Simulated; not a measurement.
# WSe2: S on a Se site, part 2 of 3

What does S on a Se site do to the electrons of WSe2 (P-6m2 host)? The defect is relaxed in a supercell and its densities are compared with the perfect crystal's.

DFT PBE, scalar-relativistic, plane waves, PAW.

### Step 3. Relaxing the defect cell


Edit input.yaml of step 2 so:

```diff
@@ -8,4 +8,4 @@
     - { symbol: W, position: [0.5, 0.25, 0.0] }
-    - { symbol: W, position: [0.75, 0.0, 0.0] }
-    - { symbol: W, position: [0.0, 0.0, 0.0] }
+    - { symbol: W, position: [0.7487182995, 0.0032880307, -0.0027550908], spin: 0.5 }
+    - { symbol: W, position: [0.0027629194, -0.0032776928, 0.0008761333], spin: 0.5 }
     - { symbol: W, position: [0.0, 0.25, 0.0] }
@@ -18,3 +18,3 @@
     - { symbol: W, position: [0.5, 0.75, 0.0] }
-    - { symbol: W, position: [0.75, 0.25, 0.0] }
+    - { symbol: W, position: [0.7528468618, 0.2500737782, -0.0003928042], spin: 0.5 }
     - { symbol: W, position: [0.75, 0.5, 0.0] }
@@ -22,3 +22,3 @@
     - { symbol: W, position: [0.25, 0.75, 0.0] }
-    - { symbol: Se, position: [0.833333, 0.10828, 0.900214] }
+    - { symbol: S, position: [0.8337919607, 0.1052025126, 0.903251857], spin: 0.5 }
     - { symbol: Se, position: [0.333333, 0.10828, 0.900214] }
@@ -54,2 +54,4 @@
     - { symbol: Se, position: [0.583333, 0.808387, 0.099786] }
+magnetization:
+  spin_polarized: true
 basis:
@@ -67,5 +69,10 @@
   stress: false
-  eigenvalues: true
+  eigenvalues: false
   bader: false
-  write_density: true
+  write_density: false
   volumetric_format: npy
+  populations: true
+relax:
+  adjacent_minimum: "off"
+  max_steps: 30
+  f_tol: 0.05
```

Launch:

```
$ dft run input.yaml --threads 8 --pin off --max-ram 16384MiB --backend cpu --events-out ev --progress --plain --runs-dir out
```

What it wrote:

```text
settings of this run that can trade accuracy for cost: output.eigenvalues: false. Do not mix this run's numbers with those of runs without the same settings; the input reference describes each key
Warning: RAYON_NUM_THREADS=8 ignored (pool sized by the plan → 8); use --threads N
Engine: dft, aarch64-unknown-linux-gnu
Pseudopotentials: kind: paw
Pseudopotential: W, paw, valence charge 14, recommended cutoff 420 eV (normal), W.paw
Pseudopotential: S, paw, valence charge 6, recommended cutoff 420 eV (normal), S.paw
Pseudopotential: Se, paw, valence charge 16, recommended cutoff 420 eV (normal), Se.paw
Functional definition: PBE
  parameter kappa = 0.804
  parameter beta = 0.06672455060314922
  exchange = pbe_x(kappa = kappa, mu = beta*pi^2/3)
  correlation = pbe_c(beta = beta)
Crystal: 48 atoms, lattice volume = 2541.052 Å³
Basis set: ecut = 420 eV, 49711 PW (Γ), exchange–correlation on 180×180×240 points (8 copies of the dense FFT grid, shifted against one another)
Bands: 437, of which v1, the nominal top of the filled ones, is band 363 counted from 1 (362 counted from 0)
Symmetry: 1 space group operations
Space group: P1 (ITA 1), of the structure as read, at distance tolerance 1.4e-4 Å
Magnetic group: BNS 1.1 (UNI 1), of the structure as read, at distance tolerance 1.4e-4 Å
k-points: 1
Non-local potential: W, projectors of the file, l = 0: 3, l = 1: 2, l = 2: 2, l = 3: 1
Non-local potential: S, projectors of the file, l = 0: 2, l = 1: 2, l = 2: 2
Non-local potential: Se, projectors of the file, l = 0: 2, l = 1: 2, l = 2: 3, l = 3: 1
PAW form: soft (Blöchl's): semilocal exchange-correlation on the pseudo side does not see the compensation charge
PAW one-centre angular grid: W, 590 points (default); XC on 64 Gauss nodes
PAW one-centre angular grid: S, 110 points (default); XC on 64 Gauss nodes
PAW one-centre angular grid: Se, 590 points (default); XC on 64 Gauss nodes
Initial density: superposition of atomic densities (neutral atoms: chi_scale 0, normalization atom)
Starting moments: Σ|m| = 2 μB on 4 of 48 sites
Initial wavefunctions: pseudopotential atomic-orbital guess
Functional: x = pbe(κ = 0.804, μ = 0.2195149727645171), c = pbe(β = 0.06672455060314922)
iter 1 solved again at ethr=2.22e-3 eV; its pass at ethr=3.10e-3 eV (dr2=1.61e1 eV) is discarded
SCF iter   1: F=—  HF=-336632.118009 eV  |F-HF|=—  |Δ(HF+E_count)|=         —  Δρ=1.09e-2 (↑1.09e-2 ↓1.05e-2)  dr2=1.61e1  dr2_m=9.50e-2  M=0.000 μB ∫|m|=1.206 μB  β_m=0.30  ethr=2.22e-3  ⟨swp⟩=2.0  Hψ=4381  notcnv=0
Mixer restart at iter 1: flushing history
preconditioner: auto → Resta (q_TF=auto, 2.214 Å⁻¹)  ε∞=3.0  [insulator: Δε(μ)=2.113 eV  Ē_g=8.797 eV  σ=0.050 eV  W_gap=1.00  n_scr=456 (ndim 8)  ℏωp=12.5 eV  f_vac=0.594  D(μ)=0.00/eV (n_scr^D=0)  ε∞_Penn≈3.0  vacuum switching on, ρ_ref=5.6e-3 e/Å³]
spin=Collinear: Resta preconditioning applied to the charge; magnetization (m = ρ↑ − ρ↓) channel mixes plain (no charge-response kernel on spin).
SCF iter   2: F=—  HF=-336629.679155 eV  |F-HF|=—  |Δ(HF+E_count)|=    2.44e0  Δρ=7.63e-3 (↑7.63e-3 ↓7.44e-3)  dr2=6.91e0  dr2_m=5.41e-2  M=0.000 μB ∫|m|=1.028 μB  β_m=0.58  ethr=2.22e-3  ⟨swp⟩=2.0  Hψ=1022  notcnv=0
SCF iter   3: F=—  HF=-336628.518856 eV  |F-HF|=—  |Δ(HF+E_count)|=    1.16e0  Δρ=1.72e-3 (↑1.72e-3 ↓1.53e-3)  dr2=5.48e-1  dr2_m=5.54e-3  M=0.000 μB ∫|m|=0.533 μB  β_m=0.59  ethr=9.51e-4  ⟨swp⟩=5.0  Hψ=1407  notcnv=0
SCF iter   4: F=—  HF=-336628.497753 eV  |F-HF|=—  |Δ(HF+E_count)|=   2.11e-2  Δρ=9.93e-4 (↑8.41e-4 ↓9.93e-4)  dr2=2.56e-1  dr2_m=2.28e-3  M=0.000 μB ∫|m|=0.388 μB  β_m=0.58  ethr=7.54e-5  ⟨swp⟩=2.0  Hψ=1254  notcnv=0  defer=124
SCF iter   5: F=—  HF=-336628.500174 eV  |F-HF|=—  |Δ(HF+E_count)|=         —  Δρ=6.52e-4 (↑4.99e-4 ↓6.52e-4)  dr2=6.11e-2  dr2_m=2.77e-3  M=0.000 μB ∫|m|=0.165 μB  β_m=0.58  ethr=3.53e-5  ⟨swp⟩=2.0  Hψ=1186  notcnv=0  defer=124
SCF iter   6: F=—  HF=-336628.502265 eV  |F-HF|=—  |Δ(HF+E_count)|=   2.09e-3  Δρ=4.47e-4 (↑4.47e-4 ↓3.75e-4)  dr2=4.92e-2  dr2_m=6.20e-4  M=0.000 μB ∫|m|=0.094 μB  β_m=0.46  ethr=8.42e-6  ⟨swp⟩=2.0  Hψ=1238  notcnv=0  defer=124
SCF iter   7: F=—  HF=-336628.498250 eV  |F-HF|=—  |Δ(HF+E_count)|=   4.01e-3  Δρ=2.12e-4 (↑2.12e-4 ↓1.56e-4)  dr2=6.18e-3  dr2_m=2.97e-4  M=0.000 μB ∫|m|=0.072 μB  β_m=0.66  ethr=6.78e-6  ⟨swp⟩=1.0  Hψ=874  notcnv=0  defer=124
SCF iter   8: F=—  HF=-336628.498670 eV  |F-HF|=—  |Δ(HF+E_count)|=   4.20e-4  Δρ=1.24e-4 (↑1.24e-4 ↓1.09e-4)  dr2=3.77e-3  dr2_m=7.71e-5  M=0.000 μB ∫|m|=0.038 μB  β_m=0.54  ethr=8.52e-7  ⟨swp⟩=2.0  Hψ=1090  notcnv=0  defer=124
SCF iter   9: F=—  HF=-336628.498369 eV  |F-HF|=—  |Δ(HF+E_count)|=   3.01e-4  Δρ=4.08e-5 (↑4.08e-5 ↓3.43e-5)  dr2=3.44e-4  dr2_m=9.99e-6  M=0.000 μB ∫|m|=0.018 μB  β_m=0.44  ethr=5.20e-7  ⟨swp⟩=2.0  Hψ=1056  notcnv=0  defer=124
SCF iter  10: F=—  HF=-336628.498342 eV  |F-HF|=—  |Δ(HF+E_count)|=   2.77e-5  Δρ=1.47e-5 (↑1.47e-5 ↓1.44e-5)  dr2=1.09e-5  dr2_m=2.56e-6  M=0.000 μB ∫|m|=0.011 μB  β_m=0.57  ethr=4.74e-8  ⟨swp⟩=2.0  Hψ=1160  notcnv=0  defer=124
SCF iter  11: F=—  HF=-336628.498352 eV  |F-HF|=—  |Δ(HF+E_count)|=   1.04e-5  Δρ=7.51e-6 (↑7.51e-6 ↓6.65e-6)  dr2=6.19e-6  dr2_m=4.96e-7  M=0.000 μB ∫|m|=0.006 μB  β_m=0.69  ethr=1.50e-9  ⟨swp⟩=1.0  Hψ=2263  notcnv=0
SCF iter  12: F=-336628.498338 eV  HF=-336628.498356 eV  |F-HF|=1.77e-5  |Δ(HF+E_count)|=   3.84e-6  Δρ=7.52e-6 (↑6.76e-6 ↓7.52e-6)  dr2=1.92e-5  dr2_m=8.67e-8  M=0.000 μB ∫|m|=0.003 μB  ethr=8.53e-10  ⟨swp⟩=2.0  Hψ=1608  notcnv=0
WARN: the starting moments were not kept: the SCF closed with an absolute magnetisation of 2.5e-3 μB, where they sum to 2 μB in size (4 sites). That is at most 0.1 of that sum. Measured as dr2_m measures the in/out step, that magnetisation stands 6.5e-8 eV from none, at or under the dr2_threshold of 6.3e-5 eV: it is no larger than a step whose dr2_m would equal this threshold. The system may hold no moment; this SCF shows only that its start led to no more than that. To try another start: raise the starting moments (crystal.atoms[].spin, magnetization.per_species, magnetization.initial_magnetization, or on a non-collinear deck that types none of these the spinor_matrix: blocks that start its atoms; where the total moment is fixed, keep their sum and leave initial_magnetization as it is; typed ones take the place of any that the run laid by itself, positive ones on a crystal's lanthanoids without a Hubbard term where scf.initial_density.shell_occupations: [] is typed) or, if the notice of its spin-set hold's release reads "site moments contracting" or "site moments show no strong build", lengthen the hold (scf.mixing.spin_hold: { on: { confirm: 4 } }). Each may lead to a state that holds a moment. A second SCF, from the converged charge density, with the starting moments and any scf.initial_density.shell_occupations laid on it anew, would have followed, and was not run: the deck does not ask for one (magnetization.retry_lost_moments is false, the default). To let it run, set magnetization.retry_lost_moments: true and run the deck again, where that key's refused combinations let it; where memory then withholds it, that run's warning says so.
SCF 1 converged in 12 iterations: F = -336628.498338 eV  dr2 = 1.92e-5
relax step   1: F+E_penalty+E_count = -336628.49833829 eV  Δ(F+E_penalty+E_count) = +0.000e0 eV  max|allowed force component| = 1.291e0 eV/Å  Δτ_max = 0.0000 Å  (12 SCF iters, dr2 threshold 6.25e-5 eV, accepted)
[... 16 lines left out ...]
relax step   2: F+E_penalty+E_count = -336628.52830918 eV  Δ(F+E_penalty+E_count) = -2.997e-2 eV  max|allowed force component| = 1.103e0 eV/Å  Δτ_max = 0.1493 Å  (8 SCF iters, dr2 threshold 1.00e-4 eV, accepted)
[... 11 lines left out ...]
relax step   3: F+E_penalty+E_count = -336628.72727559 eV  Δ(F+E_penalty+E_count) = -1.990e-1 eV  max|allowed force component| = 3.925e-2 eV/Å  Δτ_max = 0.0727 Å  (7 SCF iters, dr2 threshold 7.61e-5 eV, accepted)
[... 12 lines left out ...]
relax step   4: F+E_penalty+E_count = -336628.72729132 eV  Δ(F+E_penalty+E_count) = -1.574e-5 eV  max|allowed force component| = 3.940e-2 eV/Å  Δτ_max = 0.0000 Å  (7 SCF iters, accepted)
SCF converged after 7 iterations
Magnetization: 0.0000 μB (363.0000 up, 363.0000 down)
Absolute magnetization: 0.0000 μB (∫|ρ↑−ρ↓|, with the PAW one-centre terms)
Spin contamination: 0.0000 ħ² per cell (⟨S²⟩ above its minimum at these occupations)
Per-site moments (μB) at R_I (Å): [(-3.976684514318512e-8, 1.0497041471994015), (8.068348890038515e-7, 1.0492341622025867), (-1.6552964273892401e-7, 0.9959224947893133), (-1.328525113882651e-7, 0.9960583803825692), (1.0110351277957635e-6, 1.0493544323414414), (-3.133561848741437e-7, 1.049840983530615), (6.8219963039114e-7, 1.0493673983735385), (-8.735388056245357e-8, 1.0496909092831053), (-3.592909352481607e-7, 1.0497464331482298), (-5.483344286195651e-7, 1.0498343253967677), (-2.440671600675696e-7, 1.0497236103405112), (3.373504545622805e-7, 1.050053117186037), (-3.1296284581265433e-7, 0.9959392450983318), (-1.226140234191728e-7, 1.0495029317916644), (-4.80848339437451e-8, 1.0496488200816017), (-6.936402955593285e-8, 1.0495764271733543), (-3.084290973089437e-8, 0.9959224947893133), (3.862668544186488e-8, 1.0501734861251584), (2.3022380967323816e-8, 1.0500326594774072), (9.221726296505779e-8, 1.050175976106876), (-5.6031379071232075e-8, 1.0494957650730328), (-2.2060991699064244e-8, 1.0492341622025867), (-4.7087533082181325e-8, 1.0495594689369478), (4.491051324414387e-8, 1.0503205465022687), (-4.435898821252139e-8, 1.0493912845105644), (-6.515634402796439e-8, 1.0493544323414414), (-3.074950839116764e-8, 1.049984801874755), (2.5822010538204987e-8, 1.0500086361246461), (-2.0862545538220077e-8, 1.0493673983735385), (-2.1040926276072184e-8, 1.049919363323656), (9.976080560577369e-10, 1.0497114594946122), (-3.2014938996371075e-8, 1.0496488200816017), (4.9261878568763317e-8, 1.0514684660003264), (3.629459397917844e-8, 1.0497464331482298), (2.2757126896734717e-8, 1.0498023162473915), (8.640262890612147e-8, 1.0498343253967677), (-5.3625503883340575e-8, 1.0497302637097334), (-2.3883998892195622e-8, 1.0498124689813901), (-4.957930349490114e-8, 1.0496347163425044), (4.240850409756163e-8, 1.049840983530615), (-5.763762535278762e-8, 1.0496321873530015), (-7.114646113124392e-8, 1.0495783502377019), (-3.375404443297304e-8, 1.0498363537328699), (2.3474726968729253e-8, 1.0498458171203255), (-3.991766520586303e-8, 1.0499649138372602), (-2.40871270015957e-8, 1.0495764271733543), (-3.093544575327449e-9, 1.0495029317916644), (-3.2494770115351826e-8, 1.0497120715895234)]
Free energy (F): -336628.727291 eV
Harris-Foulkes:  -336628.727291 eV  (|F-HF|=1.21e-8)
Internal energy: -336628.727291 eV  (E = F + TS)
E sigma→0 (E₀):  -336628.727291 eV
Fermi energy:    2.492804 eV
--- Per-component energies (eV) ---
  E_band       = -21069.645241
  E_kinetic    = 10990.619579
  E_local      = -499014.363438  (includes V_loc(G=0)·N_el)
  E_nonlocal   = -18413.772840
  E_hartree    = 243779.547761
  E_xc         = -7603.101116
  E_vxc        = -6958.183495  (∫ρ·V_xc dr)
  E_paw        = -196858.421175  (= ΣΔE_a)
  E_vpaw       = 4766.973665  (= ΣTr[D̂ρ^β])
  E_aug_tail   = -0.019318  (compensation charges beyond the density's cutoff)
  E_ewald      = 130490.783258
  E_smearing   = -0.000000  (= −TS)
  E_closure    = -0.000000  (closes the sum)
  Σ components = -336628.727291   (vs F -336628.727291, Δ=0.00e0)
--- Forces (eV/Å), atoms counted from 1 ---
  atom   1  W     -0.00095897    -0.00425892    -0.00782577
  atom   2  W      0.00351504     0.00340195    -0.00207999
  atom   3  W      0.00570215    -0.01216853    -0.00186158
  atom   4  W     -0.01682989     0.00611998    -0.00153973
  atom   5  W      0.00170006     0.00571277     0.00706322
  atom   6  W      0.00736223    -0.00463475    -0.00396515
  atom   7  W      0.00330471    -0.00188616    -0.00290129
  atom   8  W     -0.00331033    -0.00230084     0.00355103
  atom   9  W      0.00168544    -0.00387981    -0.00158694
  atom  10  W     -0.00704617     0.00070187    -0.00350557
  atom  11  W     -0.00307232    -0.00589564    -0.00840223
  atom  12  W      0.00243292     0.00134706    -0.00424793
  atom  13  W      0.00594819     0.00962848    -0.00364525
  atom  14  W      0.00557805     0.00356334    -0.00029527
  atom  15  W     -0.00574865     0.00158769    -0.00953083
  atom  16  W     -0.00287073     0.00302219     0.00036332
  atom  17  S     -0.00255865     0.00114852     0.03940178
  atom  18  Se     0.00265931     0.00149235    -0.00214944
  atom  19  Se    -0.00021548     0.00036272    -0.00243760
  atom  20  Se     0.00128461    -0.00308484     0.00170686
  atom  21  Se    -0.01053209     0.00117833     0.00020211
  atom  22  Se    -0.01442434     0.01510307     0.00172540
  atom  23  Se     0.00018159    -0.00874486     0.00237582
  atom  24  Se    -0.00300307     0.00037116    -0.00768592
  atom  25  Se     0.01534705     0.00364890     0.00175077
  atom  26  Se    -0.00233526    -0.01471547    -0.00487254
  atom  27  Se     0.00075790    -0.00077100     0.00070166
  atom  28  Se    -0.00023652     0.00471865    -0.00386321
  atom  29  Se     0.00883440     0.00230992     0.00716601
  atom  30  Se    -0.00339208     0.00183341    -0.00819071
  atom  31  Se     0.00471787    -0.00442994     0.00023797
  atom  32  Se    -0.00044907     0.00238061     0.00717901
  atom  33  Se    -0.00279015     0.00610508    -0.02946921
  atom  34  Se     0.00513186     0.00046675    -0.00046276
  atom  35  Se     0.00204425     0.00009861     0.00582595
  atom  36  Se     0.00290368    -0.00277438    -0.00121423
  atom  37  Se    -0.00451053     0.00087611     0.00337071
  atom  38  Se    -0.00053909     0.00362483     0.00540474
  atom  39  Se     0.00069018    -0.00262211    -0.00235827
  atom  40  Se    -0.00352691    -0.00007284     0.00454400
  atom  41  Se     0.00429852     0.00077147    -0.00152043
  atom  42  Se     0.00067334    -0.00477081    -0.00055117
  atom  43  Se    -0.00028123    -0.00124964     0.00163304
  atom  44  Se    -0.00102015     0.00591832     0.00455490
  atom  45  Se    -0.00063545    -0.00147790     0.00373839
  atom  46  Se    -0.00353893     0.00254730     0.00396856
  atom  47  Se     0.00730133    -0.00246478     0.00162681
  atom  48  Se    -0.00023187    -0.00783358     0.00802931
  max |Σ_I F_I| component: 4.16e-5 eV/Å
--- Relaxed structure (4 steps of the walk, 4 accepted, 0 SCFs on fresh bases) ---
  F+E_penalty+E_count = -336628.72729132 eV   max|allowed force component| = 3.940e-2 eV/Å
  atoms:
    - { symbol: W, position: [0.5003913416003046, 0.0001679524042802263, -0.0006343680814718495] }
    - { symbol: W, position: [0.5002404543905599, 0.24984457805134266, -4.257475485097415e-5] }
    - { symbol: W, position: [0.7512381142506734, 0.0007893555045668826, 0.000853558205155629] }
    - { symbol: W, position: [-0.002221424572148159, 0.0009376303793967218, 0.000905980836759747] }
    - { symbol: W, position: [-3.7374235223042174e-6, 0.24982519363507777, -1.097388258876996e-5] }
    - { symbol: W, position: [0.00014631408903051368, 0.5000487639145752, -0.0005474866973949257] }
    - { symbol: W, position: [8.483025946248723e-5, 0.7500837629503391, -5.178061477977144e-5] }
    - { symbol: W, position: [0.2497892721124375, 0.000166544011992515, -0.0005695535135816342] }
    - { symbol: W, position: [0.2501429547726181, 0.25004707120168734, -0.0005063911302462752] }
    - { symbol: W, position: [0.2500554066388266, 0.5001030785236901, -0.0005095201440020416] }
    - { symbol: W, position: [0.5003655710079378, 0.49982773468702035, -0.0006068846691851704] }
    - { symbol: W, position: [0.5001127621030153, 0.750122506479316, -0.0007427265029316646] }
    - { symbol: W, position: [0.7510872105643118, 0.24751661884056853, 0.0008738312545217244] }
    - { symbol: W, position: [0.7502335791711812, 0.4997166592945905, -0.0006099282278176372] }
    - { symbol: W, position: [0.7501627778897371, 0.7503411571975925, -0.0006625465618773058] }
    - { symbol: W, position: [0.2497595241823441, 0.7503890376147178, -0.0005455161615751171] }
    - { symbol: S, position: [0.8333638873410738, 0.10564861435280093, 0.9106672681005081] }
    - { symbol: Se, position: [0.33342922881677045, 0.10859353686959894, 0.8987985814415718] }
    - { symbol: Se, position: [0.3338119351952651, 0.35834387538978674, 0.8989995566950728] }
    - { symbol: Se, position: [0.3333974467011075, 0.6086165782455506, 0.8988482684523171] }
    - { symbol: Se, position: [0.5850727223155092, 0.10839116849037939, 0.8993936154531588] }
    - { symbol: Se, position: [0.5848651097266332, 0.35691476235018416, 0.8994237301657569] }
    - { symbol: Se, position: [0.833363886624391, 0.35678753045238665, 0.8994407078661527] }
    - { symbol: Se, position: [0.833501246714427, 0.6085301949376463, 0.8987390162164192] }
    - { symbol: Se, position: [0.8335003782423914, 0.8599441168107369, 0.8993987204397623] }
    - { symbol: Se, position: [0.08187431175550705, 0.1084076394067974, 0.8994266521554815] }
    - { symbol: Se, position: [0.08325989018368779, 0.35824480926297386, 0.8990236919138951] }
    - { symbol: Se, position: [0.08323834886594872, 0.6089175110009503, 0.8989603373883864] }
    - { symbol: Se, position: [0.08188158397010803, 0.8600969815322185, 0.8994934051872606] }
    - { symbol: Se, position: [0.33304541077010724, 0.8587969096175563, 0.8987241617025276] }
    - { symbol: Se, position: [0.5836975575911757, 0.6082357580996617, 0.8987252279534593] }
    - { symbol: Se, position: [0.5835719150956924, 0.8587563589169193, 0.8987296385724765] }
    - { symbol: Se, position: [0.8332909647966966, 0.05740202057114472, 0.10359502050731173] }
    - { symbol: Se, position: [0.33357700656775174, 0.05813487113801466, 0.09996172272134714] }
    - { symbol: Se, position: [0.33320983829332607, 0.30832710345775427, 0.1002515588894134] }
    - { symbol: Se, position: [0.33351511089094266, 0.5583385691408557, 0.09996361493131115] }
    - { symbol: Se, position: [0.583239668151712, 0.05809049674948153, 0.10057621771371761] }
    - { symbol: Se, position: [0.5831311789217, 0.30838385658623985, 0.10060090110898275] }
    - { symbol: Se, position: [0.8333771664465369, 0.3083245166533336, 0.10057111213979793] }
    - { symbol: Se, position: [0.8333476148654645, 0.5583525552817181, 0.09993878315031386] }
    - { symbol: Se, position: [0.833462457958051, 0.8078537039289059, 0.10052702129778328] }
    - { symbol: Se, position: [0.08367245964821078, 0.05811771068306755, 0.100611482137979] }
    - { symbol: Se, position: [0.08355934530930106, 0.3083232194844015, 0.10022061869347082] }
    - { symbol: Se, position: [0.08350937031039302, 0.5579659495939892, 0.10024081250365155] }
    - { symbol: Se, position: [0.0836011093820635, 0.8080029514191285, 0.10061654153029363] }
    - { symbol: Se, position: [0.3334648641278284, 0.8083023681834597, 0.09993017213492304] }
    - { symbol: Se, position: [0.5835414045631532, 0.5582870335114556, 0.09988532461784173] }
    - { symbol: Se, position: [0.5834836702203017, 0.8083177118901482, 0.09988949216351724] }
--- Löwdin populations: 48 sites ---
  site symbol       q [e]    m [muB]
     0      W     13.6023    -0.0000
     1      W     13.6025     0.0000
     2      W     13.5866    -0.0000
     3      W     13.5865    -0.0000
     4      W     13.6025     0.0000
     5      W     13.6031    -0.0000
     6      W     13.6025     0.0000
     7      W     13.6022    -0.0000
     8      W     13.6031    -0.0000
     9      W     13.6030    -0.0000
    10      W     13.6022    -0.0000
    11      W     13.6033     0.0000
    12      W     13.5866    -0.0000
    13      W     13.6022    -0.0000
    14      W     13.6022    -0.0000
    15      W     13.6021    -0.0000
    16      S      6.1453    -0.0000
    17     Se     16.0964     0.0000
    18     Se     16.0941     0.0000
    19     Se     16.0963     0.0000
    20     Se     16.0926    -0.0000
    21     Se     16.0925    -0.0000
    22     Se     16.0926    -0.0000
    23     Se     16.0966     0.0000
    24     Se     16.0927    -0.0000
    25     Se     16.0926    -0.0000
    26     Se     16.0942    -0.0000
    27     Se     16.0941     0.0000
    28     Se     16.0924    -0.0000
    29     Se     16.0941    -0.0000
    30     Se     16.0939    -0.0000
    31     Se     16.0938    -0.0000
    32     Se     16.0967     0.0000
    33     Se     16.0948     0.0000
    34     Se     16.0947     0.0000
    35     Se     16.0950     0.0000
    36     Se     16.0953    -0.0000
    37     Se     16.0954    -0.0000
    38     Se     16.0953    -0.0000
    39     Se     16.0949     0.0000
    40     Se     16.0952    -0.0000
    41     Se     16.0953    -0.0000
    42     Se     16.0947    -0.0000
    43     Se     16.0945     0.0000
    44     Se     16.0956    -0.0000
    45     Se     16.0938    -0.0000
    46     Se     16.0936    -0.0000
    47     Se     16.0938    -0.0000
  spilling = 0.004593 (of n_electrons = 726.000000)
settings of this run that can trade accuracy for cost: output.eigenvalues: false. Do not mix this run's numbers with those of runs without the same settings; the input reference describes each key
```

Run time: 1.9 min. Hardware: 8 threads of Arm Neoverse V2, shared host; peak memory 5.6 GiB.

```csv
step,energy from step 1 (eV),largest force component (eV/Å)
1,0.000,1.291
2,-0.030,1.103
3,-0.229,0.039
4,-0.229,0.039
```

(Continued in part 3 of 3.)
